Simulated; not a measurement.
# LaAlSi: lattice vibrations and screening, part 2 of 3

This session takes LaAlSi and sets out to relax the cell, relax to small forces and stress, get the zone-centre modes and read the electric field gradients at the nuclei.

DFT PBE, scalar-relativistic, plane waves, PAW.

## 4. Relaxing to 0.001 eV/Å, with the smearing for a metal

Response runs need a geometry at rest under their own mesh and occupations; hence this stricter relaxation.

Input file input.yaml:

```yaml
crystal:
  lattice:
    - [-2.1623150342, 2.1623150342, 7.3477568575]
    - [2.1623150342, -2.1623150342, 7.3477568575]
    - [2.1623150342, 2.1623150342, -7.3477568575]
  atoms:
    - { symbol: La, position: [0.374993917, 0.874993917, 0.5] }
    - { symbol: La, position: [0.624993917, 0.624993917, 0.0] }
    - { symbol: Al, position: [0.2083729048, 0.2083729048, 0.0] }
    - { symbol: Al, position: [0.9583729048, 0.4583729048, 0.5] }
    - { symbol: Si, position: [0.7916321781, 0.2916321781, 0.5] }
    - { symbol: Si, position: [0.0416321781, 0.0416321781, 0.0] }
basis:
  ecutwfc: 420
kpoints:
  mp_grid: { grid: [12, 12, 12] }
hamiltonian:
  xc: pbe
scf:
  occupations: { method: fermi_dirac, width: 0.15 }
output:
  forces: true
  stress: true
  eigenvalues: true
relax:
  adjacent_minimum: "off"
  f_tol: 0.001
  max_steps: 60
  cell: { stress_tol: 0.01 }
```

Launch:

```bash
$ dft run input.yaml --threads 4 --pin off --max-ram 10240MiB --backend cpu --events-out ev --progress --plain --runs-dir out
```

The program printed:

```text
Warning: RAYON_NUM_THREADS=4 ignored (pool sized by the plan → 4); use --threads N
basis.fft_grid_basis auto: the FFT boxes are laid along the combinations [[1, 0, 1], [0, 1, 1], [0, 0, 1]] of the cell's own vectors, 4.325, 4.325 and 7.959 Å long. The dense box has 30×30×54 points. Along the cell's own vectors, as sized, it would have 54×54×54, 3.24 times as many. Of the 8 symmetry operations that the crystal satisfies within crystal.symmetry.tolerance (time reversal apart; of a slab, those that keep its plane) the dense box along the cell's own vectors carries 8, and the one as laid loses 6 of those. basis.fft_grid_basis: typed keeps the cell's own vectors: state it where this run's energies or levels are differenced outside the engine with another run's, or held beside a run that keeps those vectors.
band count auto-derived: 25 (N_el = 36.0; filled up to band 18; 24 by the electrons, moments and atoms)
Engine: dft, x86_64-unknown-linux-gnu
Pseudopotentials: kind: paw
Pseudopotential: La, paw, valence charge 11, recommended cutoff 420 eV (normal), La.paw
Pseudopotential: Al, paw, valence charge 3, recommended cutoff 420 eV (normal), Al.paw
Pseudopotential: Si, paw, valence charge 4, recommended cutoff 420 eV (normal), Si.paw
Functional definition: PBE
  parameter kappa = 0.804
  parameter beta = 0.06672455060314922
  exchange = pbe_x(kappa = kappa, mu = beta*pi^2/3)
  correlation = pbe_c(beta = beta)
Crystal: 6 atoms, lattice volume = 137.421 Å³
Basis set: ecut = 420 eV, 2697 PW (Γ), FFT grids on a1+a3, a2+a3, a3, exchange–correlation on 60×60×108 points (8 copies of the dense FFT grid, shifted against one another)
Bands: 25, of which v1, the nominal top of the filled ones, is band 18 counted from 1 (17 counted from 0)
Symmetry: 8 space group operations
Space group: I41md (ITA 109), of the structure as read, at distance tolerance 5.2e-5 Å
k-points: 163 of 1728 (time reversal used)
Non-local potential: La, projectors of the file, l = 0: 3, l = 1: 2, l = 2: 2, l = 3: 3
Non-local potential: Al, projectors of the file, l = 0: 2, l = 1: 2, l = 2: 1
Non-local potential: Si, projectors of the file, l = 0: 2, l = 1: 2, l = 2: 2
PAW form: soft (Blöchl's): semilocal exchange-correlation on the pseudo side does not see the compensation charge
PAW one-centre angular grid: La, 590 points (default); XC on 64 Gauss nodes
PAW one-centre angular grid: Al, 110 points (default); XC on 64 Gauss nodes
PAW one-centre angular grid: Si, 110 points (default); XC on 64 Gauss nodes
Initial density: superposition of atomic densities (neutral atoms: chi_scale 0, normalization atom), corrected by the library's trained network
Initial wavefunctions: pseudopotential atomic-orbital guess
Functional: x = pbe(κ = 0.804, μ = 0.2195149727645171), c = pbe(β = 0.06672455060314922)
SCF iter   1: F=—  HF=-14850.956819 eV  |F-HF|=—  |Δ(HF+E_count)|=         —  Δρ=1.92e-3  dr2=6.33e-3  ethr=1.77e-3  ⟨swp⟩=6.0  Hψ=20632  notcnv=0
preconditioner: auto → Kerker (q_TF=auto, 2.182 Å⁻¹)  [metal: Δε(μ)=0.003 eV  Ē_g=9.880 eV  σ=0.150 eV  W_gap=0.01  n_scr=24 (ndim 8)  ℏωp=17.9 eV  f_vac=0.000  D(μ)=1.68/eV (n_scr^D=2)]
SCF iter   2: F=—  HF=-14850.954155 eV  |F-HF|=—  |Δ(HF+E_count)|=   2.66e-3  Δρ=1.12e-3  dr2=2.02e-3  ethr=1.76e-5  ⟨swp⟩=2.2  Hψ=8212  notcnv=0
SCF iter   3: F=—  HF=-14850.954036 eV  |F-HF|=—  |Δ(HF+E_count)|=   1.19e-4  Δρ=2.38e-4  dr2=1.40e-4  ethr=5.60e-6  ⟨swp⟩=2.8  Hψ=7689  notcnv=0
SCF iter   4: F=—  HF=-14850.954017 eV  |F-HF|=—  |Δ(HF+E_count)|=   1.95e-5  Δρ=1.06e-4  dr2=2.30e-5  ethr=3.89e-7  ⟨swp⟩=2.3  Hψ=6102  notcnv=0
SCF iter   5: F=—  HF=-14850.953976 eV  |F-HF|=—  |Δ(HF+E_count)|=   4.06e-5  Δρ=1.62e-5  dr2=3.27e-7  ethr=6.39e-8  ⟨swp⟩=2.2  Hψ=6403  notcnv=0
SCF iter   6: F=-14850.953976 eV  HF=-14850.953976 eV  |F-HF|=1.22e-9  |Δ(HF+E_count)|=   7.72e-8  Δρ=3.26e-6  dr2=1.27e-8  ethr=2.78e-10  ⟨swp⟩=10.0  Hψ=20128  notcnv=0
SCF 1 converged in 6 iterations: F = -14850.953976 eV  dr2 = 1.27e-8
relax step   1: F+E_penalty+E_count = -14850.95397617 eV  Δ(F+E_penalty+E_count) = +0.000e0 eV  max|allowed force component| = 1.444e-2 eV/Å  Δτ_max = 0.0000 Å  P = +0.180 GPa  Ω = 137.421 Å³  (6 SCF iters, dr2 threshold 1.00e-7 eV, accepted)
Crystal: 6 atoms, lattice volume = 137.844 Å³
Basis set: ecut = 420 eV, 2713 PW (Γ), FFT grids on a1+a3, a2+a3, a3, exchange–correlation on 60×60×108 points (8 copies of the dense FFT grid, shifted against one another)
Initial density: handed on by an earlier stage of this run
Initial wavefunctions: those handed on with the density
iter 1 solved again at ethr=1.24e-7 eV; its pass at ethr=3.10e-3 eV (dr2=4.46e-5 eV) is discarded
SCF iter   1: F=—  HF=-14850.954185 eV  |F-HF|=—  |Δ(HF+E_count)|=         —  Δρ=1.69e-4  dr2=5.56e-5  ethr=1.24e-7  ⟨swp⟩=3.9  Hψ=31098  notcnv=0
preconditioner: auto → Kerker (q_TF=auto, 2.181 Å⁻¹)  [metal: Δε(μ)=0.006 eV  Ē_g=9.871 eV  σ=0.150 eV  W_gap=0.01  n_scr=24 (ndim 8)  ℏωp=17.9 eV  f_vac=0.000  D(μ)=1.71/eV (n_scr^D=2)]
SCF iter   2: F=—  HF=-14850.954135 eV  |F-HF|=—  |Δ(HF+E_count)|=   4.92e-5  Δρ=9.78e-5  dr2=2.05e-5  ethr=1.24e-7  ⟨swp⟩=1.2  Hψ=4473  notcnv=0
SCF iter   3: F=—  HF=-14850.954128 eV  |F-HF|=—  |Δ(HF+E_count)|=   7.46e-6  Δρ=1.32e-5  dr2=3.60e-7  ethr=5.68e-8  ⟨swp⟩=2.0  Hψ=5612  notcnv=0
SCF iter   4: F=-14850.954128 eV  HF=-14850.954128 eV  |F-HF|=7.09e-11  |Δ(HF+E_count)|=   1.14e-7  Δρ=3.12e-6  dr2=1.30e-8  ethr=2.36e-10  ⟨swp⟩=7.4  Hψ=20711  notcnv=0
SCF 2 converged in 4 iterations: F = -14850.954128 eV  dr2 = 1.30e-8
relax step   2: F+E_penalty+E_count = -14850.95412787 eV  Δ(F+E_penalty+E_count) = -1.517e-4 eV  max|allowed force component| = 3.950e-3 eV/Å  Δτ_max = 0.0023 Å  P = -0.048 GPa  Ω = 137.844 Å³  energy of the carried Pulay correction = -6.078e-5 eV  (4 SCF iters, dr2 threshold 8.49e-8 eV, accepted)
Crystal: 6 atoms, lattice volume = 137.757 Å³
iter 1 solved again at ethr=6.85e-9 eV; its pass at ethr=3.10e-3 eV (dr2=2.47e-6 eV) is discarded
SCF iter   1: F=—  HF=-14850.954194 eV  |F-HF|=—  |Δ(HF+E_count)|=         —  Δρ=4.13e-5  dr2=2.98e-6  ethr=6.85e-9  ⟨swp⟩=3.7  Hψ=30837  notcnv=0
preconditioner: auto → Kerker (q_TF=auto, 2.182 Å⁻¹)  [metal: Δε(μ)=0.014 eV  Ē_g=9.875 eV  σ=0.150 eV  W_gap=0.02  n_scr=24 (ndim 8)  ℏωp=17.9 eV  f_vac=0.000  D(μ)=1.71/eV (n_scr^D=2)]
SCF iter   2: F=—  HF=-14850.954158 eV  |F-HF|=—  |Δ(HF+E_count)|=   3.60e-5  Δρ=2.34e-5  dr2=1.08e-6  ethr=6.85e-9  ⟨swp⟩=2.1  Hψ=5731  notcnv=0
SCF iter   3: F=—  HF=-14850.954158 eV  |F-HF|=—  |Δ(HF+E_count)|=   3.77e-7  Δρ=2.76e-6  dr2=1.67e-8  ethr=2.99e-9  ⟨swp⟩=2.0  Hψ=5756  notcnv=0
SCF iter   4: F=-14850.954158 eV  HF=-14850.954158 eV  |F-HF|=1.16e-10  |Δ(HF+E_count)|=   4.23e-9  Δρ=6.18e-7  dr2=4.00e-10  ethr=1.79e-11  ⟨swp⟩=5.8  Hψ=17115  notcnv=0
SCF 3 converged in 4 iterations: F = -14850.954158 eV  dr2 = 4.00e-10
relax step   3: F+E_penalty+E_count = -14850.95415789 eV  Δ(F+E_penalty+E_count) = -3.002e-5 eV  max|allowed force component| = 1.545e-3 eV/Å  Δτ_max = 0.0007 Å  P = -0.001 GPa  Ω = 137.757 Å³  energy of the carried Pulay correction = -4.830e-5 eV  (4 SCF iters, dr2 threshold 6.45e-9 eV, accepted)
Crystal: 6 atoms, lattice volume = 137.753 Å³
iter 1 solved again at ethr=2.41e-10 eV; its pass at ethr=3.10e-3 eV (dr2=8.69e-8 eV) is discarded
SCF iter   1: F=—  HF=-14850.954194 eV  |F-HF|=—  |Δ(HF+E_count)|=         —  Δρ=6.90e-6  dr2=1.17e-7  ethr=2.41e-10  ⟨swp⟩=3.8  Hψ=32692  notcnv=0
preconditioner: auto → Kerker (q_TF=auto, 2.182 Å⁻¹)  [metal: Δε(μ)=0.006 eV  Ē_g=9.873 eV  σ=0.150 eV  W_gap=0.01  n_scr=24 (ndim 8)  ℏωp=17.9 eV  f_vac=0.000  D(μ)=1.71/eV (n_scr^D=2)]
SCF iter   2: F=—  HF=-14850.954159 eV  |F-HF|=—  |Δ(HF+E_count)|=   3.53e-5  Δρ=4.02e-6  dr2=3.96e-8  ethr=2.41e-10  ⟨swp⟩=2.0  Hψ=5574  notcnv=0
SCF iter   3: F=—  HF=-14850.954159 eV  |F-HF|=—  |Δ(HF+E_count)|=   1.27e-8  Δρ=6.64e-7  dr2=5.10e-10  ethr=1.10e-10  ⟨swp⟩=2.0  Hψ=5673  notcnv=0
SCF iter   4: F=-14850.954159 eV  HF=-14850.954159 eV  |F-HF|=3.64e-12  |Δ(HF+E_count)|=  1.64e-11  Δρ=2.85e-7  dr2=8.37e-11  ethr=1.00e-12  ⟨swp⟩=4.4  Hψ=14144  notcnv=0
SCF 4 converged in 4 iterations: F = -14850.954159 eV  dr2 = 8.37e-11
relax step   4: F+E_penalty+E_count = -14850.95415881 eV  Δ(F+E_penalty+E_count) = -9.159e-7 eV  max|allowed force component| = 2.695e-4 eV/Å  Δτ_max = 0.0001 Å  P = +0.000 GPa  Ω = 137.753 Å³  energy of the carried Pulay correction = -4.777e-5 eV  (4 SCF iters, dr2 threshold 1.49e-10 eV, accepted)
Initial wavefunctions: pseudopotential atomic-orbital guess (no wavefunctions were taken with the density)
iter 1 solved again at ethr=2.37e-7 eV; its pass at ethr=3.10e-3 eV (dr2=8.54e-5 eV) is discarded
SCF iter   1: F=—  HF=-14850.954241 eV  |F-HF|=—  |Δ(HF+E_count)|=         —  Δρ=2.11e-6  dr2=1.27e-9  ethr=2.37e-7  ⟨swp⟩=5.7  Hψ=35462  notcnv=0
eigensolver tolerance schedule: the retry pair's looser diagonalisation over-reported the residual by 67288.45 of it (diagonalisation noise at an unbounded share of the residual, at the tolerance the schedule requests for it); recorded, not acted on — ethr = c·dr2/N_el stays at c = 1.0e-1
SCF iter   2: F=—  HF=-14850.954205 eV  |F-HF|=—  |Δ(HF+E_count)|=   3.62e-5  Δρ=9.76e-7  dr2=2.14e-10  ethr=3.53e-12  ⟨swp⟩=4.2  Hψ=12443  notcnv=0
SCF iter   3: F=—  HF=-14850.954205 eV  |F-HF|=—  |Δ(HF+E_count)|=   2.50e-9  Δρ=5.65e-7  dr2=8.58e-11  ethr=1.00e-12  ⟨swp⟩=1.1  Hψ=4217  notcnv=0
SCF iter   4: F=—  HF=-14850.954205 eV  |F-HF|=—  |Δ(HF+E_count)|=   1.15e-9  Δρ=3.78e-8  dr2=2.89e-12  ethr=1.00e-12  ⟨swp⟩=2.0  Hψ=5753  notcnv=0
SCF iter   5: F=-14850.954205 eV  HF=-14850.954205 eV  |F-HF|=0.00e0  |Δ(HF+E_count)|=  5.46e-12  Δρ=9.56e-9  dr2=1.13e-13  ethr=1.00e-12  ⟨swp⟩=5.3  Hψ=16759  notcnv=0
SCF 5 converged in 5 iterations: F = -14850.954205 eV  dr2 = 1.13e-13
relax step   5: F+E_penalty+E_count = -14850.95420499 eV  Δ(F+E_penalty+E_count) = -4.618e-5 eV  max|allowed force component| = 2.716e-4 eV/Å  Δτ_max = 0.0000 Å  P = +0.001 GPa  Ω = 137.753 Å³  stress off target by 1.66e-3 GPa  SCF on the basis re-selected at this cell (its energy is not comparable with the rows above)  (5 SCF iters)
basis re-selected at this cell: Δ(F+E_penalty+E_count) = -4.618e-5 eV, ΔP = +0.001 GPa vs the last step (what re-selecting the basis moved, of the pressure what is left beyond the Pulay correction that the steps carried, after the strain that the cell walked since its last selection, with what the two solves' SCF thresholds leave and, on support functions, any second-order correction that the steps lacked; it is no measure of the basis error at this ecutwfc). This SCF's stress stands 1.66e-3 GPa from its target on what of the cell is left free (relax.cell.stress_tol is 1.00e-2 GPa) and its largest allowed force component is 2.72e-4 eV/Å (relax.f_tol is 1.00e-3 eV/Å): within both
SCF converged after 5 iterations
Free energy (F): -14850.954205 eV
Harris-Foulkes:  -14850.954205 eV  (|F-HF|=0.00e0)
Internal energy: -14850.814514 eV  (E = F + TS)
E sigma→0 (E₀):  -14850.884359 eV
Entropy (-TS):   -0.139691 eV (-23.282 meV/atom)
Fermi energy:    9.716077 eV
--- Per-component energies (eV) ---
  E_band       = -50.190932
  E_kinetic    = 510.370403
  E_local      = -725.483917  (includes V_loc(G=0)·N_el)
  E_nonlocal   = 261.855949
  E_hartree    = 244.714361
  E_xc         = -469.250304
  E_vxc        = -447.582857  (∫ρ·V_xc dr)
  E_paw        = -12792.628623  (= ΣΔE_a)
  E_vpaw       = -138.779238  (= ΣTr[D̂ρ^β])
  E_aug_tail   = 0.000007  (compensation charges beyond the density's cutoff)
  E_ewald      = -1880.392391
  E_smearing   = -0.139691  (= −TS)
  E_closure    = -0.000000  (closes the sum)
  Σ components = -14850.954205   (vs F -14850.954205, Δ=0.00e0)
--- Forces (eV/Å), atoms counted from 1 ---
  atom   1  La     0.00000000    -0.00000000    -0.00008399
  atom   2  La     0.00000000     0.00000000    -0.00008399
  atom   3  Al    -0.00000000     0.00000000    -0.00018846
  atom   4  Al    -0.00000000    -0.00000000    -0.00018846
  atom   5  Si     0.00000000    -0.00000000     0.00027112
  atom   6  Si    -0.00000000     0.00000000     0.00027112
  max |Σ_I F_I| component: 2.67e-6 eV/Å
--- Stress (GPa, compression-positive) ---
        0.001656       0.000000       0.000000
        0.000000       0.001656       0.000000
        0.000000       0.000000      -0.001268
  P = ⅓ Tr σ = 0.0007 GPa (0.007 kbar)
--- Band table (eV; the first three rows and the last of 163) ---
  k-point 0: bands = ["-22.7758", "-22.7453", "-6.7906", "-6.4538", "-6.4538", "-6.4348", "-6.4348", "-6.3347", "0.0054", "1.9167", "3.6223", "7.5063", "7.5063", "7.7577", "8.1978", "8.3785", "8.3785", "9.2471", "9.9745", "10.3438", "10.8207", "11.2632", "11.2632", "11.3069", "11.3069"]
  k-point 1: bands = ["-22.7735", "-22.7440", "-6.7753", "-6.4775", "-6.4720", "-6.4619", "-6.4515", "-6.3319", "0.1345", "1.9348", "3.7015", "7.0453", "7.0516", "7.7809", "8.0816", "8.3990", "8.7655", "9.3842", "10.2098", "10.2975", "10.6560", "10.9137", "11.2965", "11.3355", "11.3699"]
  k-point 2: bands = ["-22.7670", "-22.7408", "-6.7343", "-6.5414", "-6.5212", "-6.5185", "-6.4942", "-6.3311", "0.4719", "1.9682", "3.8680", "6.3543", "6.5044", "7.2814", "7.9544", "8.4085", "9.5071", "9.5754", "9.9931", "10.0697", "10.3352", "10.9083", "11.3552", "11.5371", "11.6437"]
  k-point 162: bands = ["-22.7606", "-22.7606", "-6.5733", "-6.5733", "-6.4891", "-6.4891", "-6.3988", "-6.3988", "0.7279", "0.7279", "5.5070", "5.5070", "7.5174", "7.5174", "8.3140", "8.3140", "8.3217", "8.3217", "10.8021", "10.8021", "11.1040", "11.1040", "11.6317", "11.6317", "11.6858"]
--- Relaxed structure (4 steps of the walk, 4 accepted, 1 SCFs on fresh bases) ---
  F+E_penalty+E_count = -14850.95420499 eV   max|allowed force component| = 2.716e-4 eV/Å   (the final SCF, on the basis selected at the relaxed cell)
  cell:  # Å, volume = 137.7532 Å³
    - [-2.1647343688536274, 2.1647343688536274, 7.349073857259808]
    - [2.1647343688536274, -2.1647343688536274, 7.349073857259808]
    - [2.1647343688536274, 2.1647343688536274, -7.349073857259808]
  atoms:
    - { symbol: La, position: [0.37510931548782145, 0.8751093154878213, 0.49999999999999994] }
    - { symbol: La, position: [0.6251093154878212, 0.6251093154878212, 1.9200171340701132e-34] }
    - { symbol: Al, position: [0.20837485119438168, 0.20837485119438168, -3.7608368795714745e-34] }
    - { symbol: Al, position: [0.9583748511943818, 0.45837485119438165, 0.5000000000000001] }
    - { symbol: Si, position: [0.791514833217797, 0.29151483321779686, 0.5000000000000001] }
    - { symbol: Si, position: [0.041514833217797045, 0.041514833217797045, 5.891426745031018e-34] }
```

Run time: 40 s. Hardware: 4 threads of Intel Xeon 6975P-C (Granite Rapids), shared host; peak memory 0.85 GiB.

Relaxation path:

| step | energy from step 1 (eV/cell) | largest force component (eV/Å) | pressure (GPa) | volume (Å³) |
| --- | --- | --- | --- | --- |
| 1 | 0.0000 | 0.0144 | 0.18 | 137.42 |
| 2 | -0.0002 | 0.0040 | -0.05 | 137.84 |
| 3 | -0.0002 | 0.0015 | 0.00 | 137.76 |
| 4 | -0.0002 | 0.0003 | 0.00 | 137.75 |
| 5 | -0.0002 | 0.0003 | 0.00 | 137.75 |

Step 1 is the start. Step 5 repeats the geometry before it on a plane-wave basis chosen anew for that cell, so its energy need not be comparable with the rows above.

Lengths and angles in the start's conventional setting:

|  | before | after | change |
| --- | --- | --- | --- |
| a (Å) | 4.325 | 4.329 | +0.1 % |
| b (Å) | 4.325 | 4.329 | +0.1 % |
| c (Å) | 14.696 | 14.698 | 0.0 % |
| volume (Å³/atom) | 22.90 | 22.96 | +0.2 % |
| shortest distance (Å) | 2.450 | 2.453 | +0.1 % |
| space group (0.01 Å) | I4_1md | I4_1md | same |

The run keeps the 8 symmetry operations of the start, so it could not have lowered the symmetry.

[end of part 2 of 3]
